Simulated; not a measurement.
**C₃H₆Al radical: single points with varied inputs**

How do the results and run time of C₃H₆Al radical respond when the settings are drawn wide?

The runs use an electronic-structure code, Gaussian basis; the settings change from run to run.

### Step 1. The geometry

The geometry comes from an earlier relaxation with PBE0-D4 in a triple-zeta def2 set; it is a stationary point, not always the lowest conformer.

SMILES `C=[CH][Al][CH3]`, 10 atoms, charge 0, spin multiplicity 2.

Atoms are counted from 1 here; the program's logs count them from 0.

Bond lengths: C1–C2 1.336 Å, C1–H5 1.088 Å, C1–H6 1.090 Å, C2–Al3 1.962 Å, C2–H7 1.090 Å, Al3–C4 1.970 Å, C4–H8 1.091 Å, C4–H9 1.096 Å, C4–H10 1.096 Å. Angles: C2–C1–H5 122.0°, C2–C1–H6 122.9°, H5–C1–H6 115.1°, C1–C2–Al3 119.5°, C1–C2–H7 117.0°, Al3–C2–H7 123.5°, C2–Al3–C4 116.2°, Al3–C4–H8 113.2°, Al3–C4–H9 110.0°, Al3–C4–H10 110.1°, H8–C4–H9 108.0°, H8–C4–H10 108.0°, H9–C4–H10 107.4°.

### Step 2. BHLYP/def2-SVPD

This run has multiplicity 4, atoms shaken by 0.15 Å, D3(BJ) dispersion.

in.yaml reads:

```yaml
crystal:
  periodic: [false, false, false]
  atoms:
    - {symbol: C, position_ang: [-1.493838, -0.680808, -0.915699]}
    - {symbol: C, position_ang: [0.135830, -0.965276, -1.126542]}
    - {symbol: Al, position_ang: [1.334653, -0.127124, -0.018430]}
    - {symbol: C, position_ang: [0.403784, 0.904671, 1.240561]}
    - {symbol: H, position_ang: [-1.287106, -0.415327, -0.224118]}
    - {symbol: H, position_ang: [-1.714141, -1.433188, -1.233150]}
    - {symbol: H, position_ang: [0.634011, -1.619989, -2.082850]}
    - {symbol: H, position_ang: [1.391199, 1.742123, 1.804657]}
    - {symbol: H, position_ang: [-0.070366, 2.173282, 0.568250]}
    - {symbol: H, position_ang: [0.128921, 0.900089, 1.931217]}
basis:
  gaussian: {orbitals: def2-SVPD}
magnetization: {spin_polarized: true, initial_magnetization: 3}
hamiltonian: {xc: {name: BHLYP}, dispersion: d3bj}
output: {forces: true}
```

Started as:

```console
$ dft run in.yaml --threads 4 --pin off --events-out ev --progress --plain --max-ram 10444MiB
```

The program printed:

```text
Functional definition: BHLYP
  name "BHLYP"
  cite "Becke, J. Chem. Phys. 98, 1372 (1993) doi:10.1063/1.464304"
  cite "Becke, Phys. Rev. A 38, 3098 (1988) doi:10.1103/PhysRevA.38.3098"
  cite "Lee, Yang & Parr, Phys. Rev. B 37, 785 (1988) doi:10.1103/PhysRevB.37.785"
  parameter a = 0.5
  exchange = (1 - a)*b88_x + a*exact_x
  correlation = lyp_c
1295 factors; integrals over basis functions are off by at most 8.9e-4 eV
mean field evaluation 1: about -9769.5985 eV, gradient 4.1e1 eV
mean field evaluation 2: about -9768.5735 eV, gradient 4.2e1 eV
mean field evaluation 4: about -9779.6187 eV, gradient 2.4e0 eV
mean field evaluation 8: about -9779.7602 eV, gradient 3.9e-1 eV
mean field evaluation 16: about -9779.7719 eV, gradient 1.0e-2 eV
mean field -9779.77193202 eV, -359.3999895342 hartree, gradient 7.1e-5 eV, S^2 3.757952; 0 other end points of the search recorded, 0 dependent functions left out
the calculation of the forces begins
reference -9779.77212527 eV, -359.3999966362 hartree; 20, 17 occupied and 112, 115 virtual orbitals, 1295 factors
Total energy: -9780.10474639 eV, -359.4122202366 hartree
Atom 0 at    -1.493838    -0.680808    -0.915699 Å, force     2.761764     3.193982   -21.994373 eV/Å
Atom 1 at     0.135830    -0.965276    -1.126542 Å, force     0.473067    -1.764835    -4.726026 eV/Å
Atom 2 at     1.334653    -0.127124    -0.018430 Å, force     1.429686     0.152523     0.639710 eV/Å
Atom 3 at     0.403784     0.904671     1.240561 Å, force    16.433145     8.598805   -32.830844 eV/Å
Atom 4 at    -1.287106    -0.415327    -0.224118 Å, force     4.770105    11.204069    28.492449 eV/Å
Atom 5 at    -1.714141    -1.433188    -1.233150 Å, force    -7.116740   -15.471374    -5.976961 eV/Å
Atom 6 at     0.634011    -1.619989    -2.082850 Å, force    -2.158533     1.793014     2.512720 eV/Å
Atom 7 at     1.391199     1.742123     1.804657 Å, force    -1.932237    -2.456287    -1.966074 eV/Å
Atom 8 at    -0.070366     2.173282     0.568250 Å, force     0.886098    -4.129707     1.853847 eV/Å
Atom 9 at     0.128921     0.900089     1.931217 Å, force   -15.546355    -1.120190    33.995553 eV/Å
Dipole moment:     0.017989    -0.089979     0.019512 e Å
```

Run time: 1.9 s. Hardware: 4 threads of Intel Xeon 6975P-C, shared host.

Largest force 37.707 eV/Å, dipole 0.45 D, ⟨S²⟩ 3.758.

### Step 3. BLYP/def2-TZVPD

Set apart from the defaults: a grid of angular degree 47.

in.yaml reads:

```yaml
crystal:
  periodic: [false, false, false]
  atoms:
    - {symbol: C, position_ang: [-1.105179, -0.956141, -0.900967]}
    - {symbol: C, position_ang: [0.203508, -1.108383, -1.119985]}
    - {symbol: Al, position_ang: [1.485691, -0.034382, -0.093718]}
    - {symbol: C, position_ang: [0.716773, 1.229274, 1.207920]}
    - {symbol: H, position_ang: [-1.488345, -0.249890, -0.166695]}
    - {symbol: H, position_ang: [-1.865514, -1.523075, -1.437525]}
    - {symbol: H, position_ang: [0.497891, -1.838212, -1.873556]}
    - {symbol: H, position_ang: [1.472457, 1.794077, 1.756219]}
    - {symbol: H, position_ang: [0.064890, 1.945205, 0.694632]}
    - {symbol: H, position_ang: [0.100929, 0.690424, 1.936777]}
basis:
  gaussian: {orbitals: def2-TZVPD, final_grid: {core_spheres: 20, valence_spheres: 16, degree: 47}}
magnetization: {spin_polarized: true, initial_magnetization: 1}
hamiltonian: {xc: {name: BLYP}}
output: {forces: true}
```

Same command.

The program printed:

```text
Functional definition: BLYP
  name "BLYP"
  cite "Becke, Phys. Rev. A 38, 3098 (1988) doi:10.1103/PhysRevA.38.3098"
  cite "Lee, Yang & Parr, Phys. Rev. B 37, 785 (1988) doi:10.1103/PhysRevB.37.785"
  parameter beta = 0.0042
  parameter a = 0.04918
  parameter b = 0.132
  parameter c = 0.2533
  parameter d = 0.349
  exchange = b88_x(beta = beta)
  correlation = lyp_c(a = a, b = b, c = c, d = d)
1092 factors; their error is unknown
mean field evaluation 1: about -9767.8482 eV, gradient 7.9e1 eV
mean field evaluation 2: about -9495.7146 eV, gradient 1.7e2 eV
mean field evaluation 4: about -9778.1890 eV, gradient 5.6e1 eV
mean field evaluation 8: about -9803.8937 eV, gradient 7.4e-1 eV
mean field evaluation 16: about -9803.8618 eV, gradient 1.7e-3 eV
mean field -9803.86177338 eV, -360.2852748756 hartree, gradient 4.7e-5 eV, S^2 0.751253; 1 other end points of the search recorded, 0 dependent functions left out
the calculation of the forces begins
reference -9803.86217692 eV, -360.2852897052 hartree; 19, 18 occupied and 189, 190 virtual orbitals, 1092 factors
Total energy: -9803.86217692 eV, -360.2852897052 hartree
Atom 0 at    -1.105179    -0.956141    -0.900967 Å, force    -0.437656     0.035322     0.057238 eV/Å
Atom 1 at     0.203508    -1.108383    -1.119985 Å, force     0.384260    -0.096656    -0.117461 eV/Å
Atom 2 at     1.485691    -0.034382    -0.093718 Å, force     0.341744    -0.043186    -0.057911 eV/Å
Atom 3 at     0.716773     1.229274     1.207920 Å, force    -0.002933     0.077880     0.078388 eV/Å
Atom 4 at    -1.488345    -0.249890    -0.166695 Å, force    -0.110759     0.088130     0.094390 eV/Å
Atom 5 at    -1.865514    -1.523075    -1.437525 Å, force    -0.161819    -0.088675    -0.081503 eV/Å
Atom 6 at     0.497891    -1.838212    -1.873556 Å, force     0.074112    -0.124246    -0.128977 eV/Å
Atom 7 at     1.472457     1.794077     1.756219 Å, force     0.119350     0.100189     0.097716 eV/Å
Atom 8 at     0.064890     1.945205     0.694632 Å, force    -0.106530     0.136607    -0.080700 eV/Å
Atom 9 at     0.100929     0.690424     1.936777 Å, force    -0.099767    -0.085366     0.138821 eV/Å
Dipole moment:    -0.106761    -0.005061    -0.000523 e Å
```

Wall time 3.4 s (4 threads of Intel Xeon 6975P-C, shared host).

Largest force 0.443 eV/Å, dipole 0.51 D, ⟨S²⟩ 0.751.

### Step 4. BCCD(T)/cc-pVDZ

Set apart from the defaults: atoms shaken by 0.08 Å, a point charge of -1.00 e beside it, high accuracy.

in.yaml reads:

```yaml
crystal:
  periodic: [false, false, false]
  atoms:
    - {symbol: C, position_ang: [-1.106328, -0.930499, -0.964698]}
    - {symbol: C, position_ang: [0.268930, -1.177552, -1.187333]}
    - {symbol: Al, position_ang: [1.406993, -0.165549, 0.028719]}
    - {symbol: C, position_ang: [0.665913, 1.128980, 1.179277]}
    - {symbol: H, position_ang: [-1.376817, -0.153981, -0.257863]}
    - {symbol: H, position_ang: [-1.824008, -1.544750, -1.363670]}
    - {symbol: H, position_ang: [0.472322, -1.893060, -1.912676]}
    - {symbol: H, position_ang: [1.544211, 1.801874, 1.577408]}
    - {symbol: H, position_ang: [0.017152, 1.994995, 0.660931]}
    - {symbol: H, position_ang: [0.092531, 0.744736, 1.881139]}
basis:
  gaussian: {orbitals: cc-pVDZ, point_charges: [{charge: -1.00, position_ang: [4.457, -0.792, -0.465]}]}
magnetization: {spin_polarized: true, initial_magnetization: 1}
hamiltonian: {xc: {name: HF}}
correlation: {method: bccd_t}
accuracy: high
```

The command is unchanged.

The program printed:

```text
Functional definition: HF
  name "HF"
  cite "Fock, Z. Phys. 61, 126 (1930) doi:10.1007/BF01340294"
  parent pbe
  exchange = exact_x
  correlation = 0
2154 factors; integrals over basis functions are off by at most 3.8e-9 eV
mean field evaluation 1: about -9760.2254 eV, gradient 2.8e1 eV
mean field evaluation 2: about -9760.3481 eV, gradient 2.8e1 eV
mean field evaluation 4: about -9765.8244 eV, gradient 3.5e0 eV
mean field evaluation 8: about -9766.8882 eV, gradient 9.4e-1 eV
mean field evaluation 16: about -9767.0221 eV, gradient 1.9e-4 eV
mean field evaluation 32: about -9766.9747 eV, gradient 6.7e-1 eV
mean field evaluation 64: about -9767.0221 eV, gradient 5.7e-7 eV
mean field evaluation 96: about -9766.7139 eV, gradient 2.3e0 eV
mean field evaluation 128: about -9766.1205 eV, gradient 8.1e-2 eV
mean field evaluation 160: about -9766.9847 eV, gradient 4.7e-2 eV
mean field evaluation 192: about -9762.8422 eV, gradient 9.7e0 eV
mean field evaluation 224: about -9764.4156 eV, gradient 2.8e0 eV
mean field evaluation 256: about -9760.3113 eV, gradient 1.2e1 eV
mean field evaluation 288: about -9766.9843 eV, gradient 3.6e-4 eV
mean field -9767.02214307 eV, -358.9314434325 hartree, gradient 2.6e-8 eV, S^2 0.943164; 11 other end points of the search recorded, 0 dependent functions left out
determinant -9767.02214307 eV, -358.9314434325 hartree, with singles and doubles -9780.89831821 eV, -359.4413834633 hartree
determinant -9767.01450298 eV, -358.9311626641 hartree, with singles and doubles -9780.89013786 eV, -359.4410828410 hartree
determinant -9766.12079503 eV, -358.8983195029 hartree, with singles and doubles -9780.02930468 eV, -359.4094478052 hartree
determinant -9764.36674629 eV, -358.8338594006 hartree, with singles and doubles -9777.22699200 eV, -359.3064647135 hartree
determinant -9767.02214307 eV, -358.9314434325 hartree, with singles and doubles -9780.90385254 eV, -359.4415868462 hartree
determinant -9767.01450298 eV, -358.9311626641 hartree, with singles and doubles -9780.89939438 eV, -359.4414230116 hartree
8 core orbitals not correlated: weight in the atoms' cores, before any rotation towards them, 1.000 or more for the frozen orbitals, at most 0.000 for the correlated occupied ones
reference -9767.02214307 eV, -358.9314434325 hartree; 11, 10 occupied and 71, 72 virtual orbitals, 2154 factors
second order -12.28629645 eV of doubles, -0.00000000 eV of singles
cycle   1  -13.86702135 eV  change    1.5e-2 eV  update   2.6e-2
cycle   2  -13.88622464 eV  change   -1.9e-2 eV  update   1.2e-2
cycle   3  -13.87310184 eV  change    1.3e-2 eV  update   9.6e-3
cycle   4  -13.87244611 eV  change    6.6e-4 eV  update   5.7e-3
cycle   5  -13.87198329 eV  change    4.6e-4 eV  update   2.9e-3
cycle   6  -13.87194097 eV  change    4.2e-5 eV  update   1.7e-3
cycle   7  -13.87303506 eV  change   -1.1e-3 eV  update   1.3e-3
cycle   8  -13.87303059 eV  change    4.5e-6 eV  update   1.0e-3
cycle   9  -13.87237797 eV  change    6.5e-4 eV  update   5.7e-4
cycle  10  -13.87247684 eV  change   -9.9e-5 eV  update   2.2e-4
cycle  11  -13.87245614 eV  change    2.1e-5 eV  update   1.1e-4
cycle  12  -13.87242498 eV  change    3.1e-5 eV  update   5.8e-5
cycle  13  -13.87245917 eV  change   -3.4e-5 eV  update   2.8e-5
cycle  14  -13.87246304 eV  change   -3.9e-6 eV  update   1.4e-5
cycle  15  -13.87246699 eV  change   -4.0e-6 eV  update   6.5e-6
cycle  16  -13.87246770 eV  change   -7.0e-7 eV  update   3.8e-6
cycle  17  -13.87246692 eV  change    7.7e-7 eV  update   2.4e-6
cycle  18  -13.87246684 eV  change    8.4e-8 eV  update   1.5e-6
cycle  19  -13.87246731 eV  change   -4.7e-7 eV  update   9.8e-7
cycle  20  -13.87246768 eV  change   -3.6e-7 eV  update   6.0e-7
cycle  21  -13.87246799 eV  change   -3.1e-7 eV  update   3.3e-7
cycle  22  -13.87246799 eV  change   -5.8e-9 eV  update   1.6e-7
cycle  23  -13.87246804 eV  change   -5.1e-8 eV  update   8.8e-8
cycle  24  -13.87246803 eV  change    1.8e-8 eV  update   5.1e-8
cycle  25  -13.87246771 eV  change    3.2e-7 eV  update   1.7e-7
cycle  26  -13.87246769 eV  change    1.7e-8 eV  update   5.6e-8
cycle  27  -13.87246768 eV  change    1.4e-8 eV  update   2.1e-8
cycle  28  -13.87246767 eV  change    5.4e-9 eV  update   8.6e-9
cycle  29  -13.87246767 eV  change    2.1e-9 eV  update   4.0e-9
cycle  30  -13.87246767 eV  change   7.7e-10 eV  update   2.1e-9
perturbative correction -0.51449446 eV, -0.0189073226 hartree
Total energy: -9781.40910520 eV, -359.4601545388 hartree
```

Wall time 30 s (4 threads of Intel Xeon 6975P-C, shared host); peak memory 1.5 GiB.

⟨S²⟩ 0.943. The spin excess of 0.19 shows a contaminated determinant.

### Step 5. r2SCAN0/cc-pVTZ-DK

Options: restricted open-shell orbitals, a grid of angular degree 47, a point charge of 2.00 e beside it, D3(BJ) with three-body dispersion.

in.yaml reads:

```yaml
crystal:
  periodic: [false, false, false]
  atoms:
    - {symbol: C, position_ang: [-1.105179, -0.956141, -0.900967]}
    - {symbol: C, position_ang: [0.203508, -1.108383, -1.119985]}
    - {symbol: Al, position_ang: [1.485691, -0.034382, -0.093718]}
    - {symbol: C, position_ang: [0.716773, 1.229274, 1.207920]}
    - {symbol: H, position_ang: [-1.488345, -0.249890, -0.166695]}
    - {symbol: H, position_ang: [-1.865514, -1.523075, -1.437525]}
    - {symbol: H, position_ang: [0.497891, -1.838212, -1.873556]}
    - {symbol: H, position_ang: [1.472457, 1.794077, 1.756219]}
    - {symbol: H, position_ang: [0.064890, 1.945205, 0.694632]}
    - {symbol: H, position_ang: [0.100929, 0.690424, 1.936777]}
basis:
  gaussian: {orbitals: cc-pVTZ-DK, final_grid: {core_spheres: 20, valence_spheres: 16, degree: 47}, point_charges: [{charge: 2.00, position_ang: [5.671, -0.831, 0.022]}]}
magnetization: {spin_polarized: false, initial_magnetization: 1}
hamiltonian: {xc: {name: r2SCAN0}, dispersion: d3bjatm}
output: {forces: true}
```

The command is unchanged.

The program printed:

```text
Functional definition: r2SCAN0
  name "r2SCAN0"
  cite "Bursch, Neugebauer, Ehlert & Grimme, J. Chem. Phys. 156, 134105 (2022) doi:10.1063/5.0086040"
  cite "Furness, Kaplan, Ning, Perdew & Sun, J. Phys. Chem. Lett. 11, 8208 (2020) doi:10.1021/acs.jpclett.0c02405"
  cite "Furness, Kaplan, Ning, Perdew & Sun, J. Phys. Chem. Lett. 11, 9248 (2020) doi:10.1021/acs.jpclett.0c03077"
  parent r2scan
  parameter a = 0.25
  parameter k0 = 0.174
  parameter k1 = 0.065
  parameter a1 = 4.9479
  exchange = (1 - a)*r2scan_x(k0 = k0, k1 = k1, a1 = a1) + a*exact_x
  correlation = r2scan_c
1169 factors; their error is unknown
mean field evaluation 1: about -9807.0899 eV, gradient 6.2e1 eV
mean field evaluation 2: about -9791.6588 eV, gradient 8.2e1 eV
mean field evaluation 4: about -9816.4714 eV, gradient 5.9e0 eV
mean field evaluation 8: about -9816.6145 eV, gradient 4.1e-2 eV
mean field evaluation 16: about -9816.6638 eV, gradient 7.1e-5 eV
mean field -9816.66381954 eV, -360.7557413944 hartree, gradient 7.1e-5 eV, S^2 0.750000; 2 other end points of the search recorded, 0 dependent functions left out
the calculation of the forces begins
reference -9816.66383276 eV, -360.7557418801 hartree; 19, 18 occupied and 189, 190 virtual orbitals, 1169 factors
Total energy: -9816.72803516 eV, -360.7581012747 hartree
Relativity: scalar
Atom 0 at    -1.105179    -0.956141    -0.900967 Å, force     0.092960     0.320430     0.339647 eV/Å
Atom 1 at     0.203508    -1.108383    -1.119985 Å, force     0.648765    -0.349041    -0.431510 eV/Å
Atom 2 at     1.485691    -0.034382    -0.093718 Å, force    -0.483044    -0.243578     0.265708 eV/Å
Atom 3 at     0.716773     1.229274     1.207920 Å, force     0.589060     0.206505     0.113771 eV/Å
Atom 4 at    -1.488345    -0.249890    -0.166695 Å, force     0.059903    -0.148203    -0.168554 eV/Å
Atom 5 at    -1.865514    -1.523075    -1.437525 Å, force     0.269601     0.090536     0.080507 eV/Å
Atom 6 at     0.497891    -1.838212    -1.873556 Å, force    -0.076437     0.153166     0.151835 eV/Å
Atom 7 at     1.472457     1.794077     1.756219 Å, force    -0.263316     0.010949     0.005925 eV/Å
Atom 8 at     0.064890     1.945205     0.694632 Å, force     0.216741    -0.194186    -0.061546 eV/Å
Atom 9 at     0.100929     0.690424     1.936777 Å, force     0.205308    -0.075907    -0.221435 eV/Å
Dipole moment:    -1.284100     0.195753    -0.013363 e Å
```

Run time: 4.3 s. Hardware: 4 threads of Intel Xeon 6975P-C, shared host; peak memory 0.78 GiB.

Largest force 0.854 eV/Å, dipole 6.24 D.

### Step 6. HSE06/6-31G

Edit in.yaml of step 5 so:

```diff
@@ -14,5 +14,4 @@
 basis:
-  gaussian: {orbitals: cc-pVTZ-DK, final_grid: {core_spheres: 20, valence_spheres: 16, degree: 47}, point_charges: [{charge: 2.00, position_ang: [5.671, -0.831, 0.022]}]}
-magnetization: {spin_polarized: false, initial_magnetization: 1}
-hamiltonian: {xc: {name: r2SCAN0}, dispersion: d3bjatm}
-output: {forces: true}
+  gaussian: {orbitals: 6-31G}
+magnetization: {spin_polarized: true, initial_magnetization: 1}
+hamiltonian: {xc: {name: HSE06}}
```

Launched as before.

The program printed:

```text
Functional definition: HSE06
  name "HSE06"
  cite "Heyd, Scuseria & Ernzerhof, J. Chem. Phys. 118, 8207 (2003) doi:10.1063/1.1564060"
  cite "Krukau, Vydrov, Izmaylov & Scuseria, J. Chem. Phys. 125, 224106 (2006) doi:10.1063/1.2404663"
  cite "Heyd & Scuseria, J. Chem. Phys. 120, 7274 (2004) doi:10.1063/1.1668634"
  cite "Ernzerhof & Perdew, J. Chem. Phys. 109, 3313 (1998) doi:10.1063/1.476928"
  cite "Perdew, Burke & Ernzerhof, Phys. Rev. Lett. 77, 3865 (1996) doi:10.1103/PhysRevLett.77.3865"
  parent pbe
  parameter a = 0.25
  parameter omega = 0.11/bohr
  # The whole range is PBE's own exchange, as in plane waves. The composition of these papers is wPBEh.
  exchange = pbe_x - a*pbe_x_sr(omega) + a*exact_x_sr(omega)
  correlation = pbe_c
711 factors; integrals over basis functions are off by at most 2.4e-4 eV
116 factors; integrals over basis functions are off by at most 2.8e-7 eV
mean field evaluation 1: about -9786.3974 eV, gradient 4.0e1 eV
mean field evaluation 2: about -9779.5465 eV, gradient 5.0e1 eV
mean field evaluation 4: about -9794.8407 eV, gradient 3.0e0 eV
mean field evaluation 8: about -9795.0690 eV, gradient 2.3e-1 eV
mean field evaluation 16: about -9795.0693 eV, gradient 7.9e-4 eV
mean field -9795.06934086 eV, -359.9621589400 hartree, gradient 5.3e-5 eV, S^2 0.751339; 0 other end points of the search recorded, 0 dependent functions left out
reference -9795.06937680 eV, -359.9621602608 hartree; 19, 18 occupied and 33, 34 virtual orbitals, 711 factors
Total energy: -9795.06937680 eV, -359.9621602608 hartree
```

Run time: 0.65 s. Hardware: 4 threads of Intel Xeon 6975P-C, shared host.

⟨S²⟩ 0.751.

### Step 7. wB97/def2-TZVPD

This run has restricted open-shell orbitals, high accuracy.

Edit in.yaml of step 6 so:

```diff
@@ -14,4 +14,6 @@
 basis:
-  gaussian: {orbitals: 6-31G}
-magnetization: {spin_polarized: true, initial_magnetization: 1}
-hamiltonian: {xc: {name: HSE06}}
+  gaussian: {orbitals: def2-TZVPD}
+magnetization: {spin_polarized: false, initial_magnetization: 1}
+hamiltonian: {xc: {name: wB97}}
+accuracy: high
+output: {forces: true}
```

The command is unchanged.

The program printed:

```text
Functional definition: wB97
  name "wB97"
  cite "Chai & Head-Gordon, J. Chem. Phys. 128, 084106 (2008) doi:10.1063/1.2834918"
  cite "Becke, J. Chem. Phys. 107, 8554 (1997) doi:10.1063/1.475007"
  parameter omega = 0.4/bohr
  parameter cx1 = 1.13116
  parameter cx2 = -2.74915
  parameter cx3 = 12.0900
  parameter cx4 = -5.71642
  parameter css1 = -2.55352
  parameter css2 = 11.8926
  parameter css3 = -26.9452
  parameter css4 = 17.0927
  parameter cos1 = 3.99051
  parameter cos2 = -17.0066
  parameter cos3 = 1.07292
  parameter cos4 = 8.88211
  # The coefficients of nought are those of the uniform gas.
  exchange = spin_sum(e_x_unif_sr(omega)*poly(b97_u_x, 1, cx1, cx2, cx3, cx4)) + exact_x_lr(omega)
  correlation = spin_sum(e_c_pw_same_spin*poly(b97_u_same, 1, css1, css2, css3, css4))
      + integral(e_c_pw_opposite_spin*poly(b97_u_opposite, 1, cos1, cos2, cos3, cos4))
3493 factors; integrals over basis functions are off by at most 3.6e-9 eV
921 factors; integrals over basis functions are off by at most 1.9e-9 eV
mean field evaluation 1: about -9798.5631 eV, gradient 4.6e1 eV
mean field evaluation 2: about -9798.5675 eV, gradient 4.6e1 eV
mean field evaluation 4: about -9804.1339 eV, gradient 2.6e0 eV
mean field evaluation 8: about -9804.1850 eV, gradient 2.6e-1 eV
mean field evaluation 16: about -9804.1854 eV, gradient 2.5e-4 eV
mean field -9804.18543729 eV, -360.2971693047 hartree, gradient 8.6e-8 eV, S^2 0.750000; 0 other end points of the search recorded, 0 dependent functions left out
the calculation of the forces begins
reference -9804.18543669 eV, -360.2971692828 hartree; 19, 18 occupied and 189, 190 virtual orbitals, 3493 factors
Total energy: -9804.18543669 eV, -360.2971692828 hartree
Atom 0 at    -1.105179    -0.956141    -0.900967 Å, force     0.033012    -0.015848    -0.018031 eV/Å
Atom 1 at     0.203508    -1.108383    -1.119985 Å, force     0.042376     0.000357    -0.001239 eV/Å
Atom 2 at     1.485691    -0.034382    -0.093718 Å, force    -0.058970     0.032348     0.034518 eV/Å
Atom 3 at     0.716773     1.229274     1.207920 Å, force     0.044455    -0.036719    -0.039378 eV/Å
Atom 4 at    -1.488345    -0.249890    -0.166695 Å, force    -0.011293     0.048896     0.049608 eV/Å
Atom 5 at    -1.865514    -1.523075    -1.437525 Å, force    -0.002515    -0.016850    -0.016926 eV/Å
Atom 6 at     0.497891    -1.838212    -1.873556 Å, force    -0.027828    -0.020204    -0.018602 eV/Å
Atom 7 at     1.472457     1.794077     1.756219 Å, force    -0.009632     0.012543     0.012999 eV/Å
Atom 8 at     0.064890     1.945205     0.694632 Å, force    -0.004886     0.000946    -0.004278 eV/Å
Atom 9 at     0.100929     0.690424     1.936777 Å, force    -0.004718    -0.005469     0.001329 eV/Å
Dipole moment:    -0.127873     0.006993     0.012551 e Å
```

It took 23 s on 4 threads of Intel Xeon 6975P-C, shared host; peak memory 1.9 GiB.

Largest force 0.076 eV/Å, dipole 0.62 D.

[end of part 1 of 2]
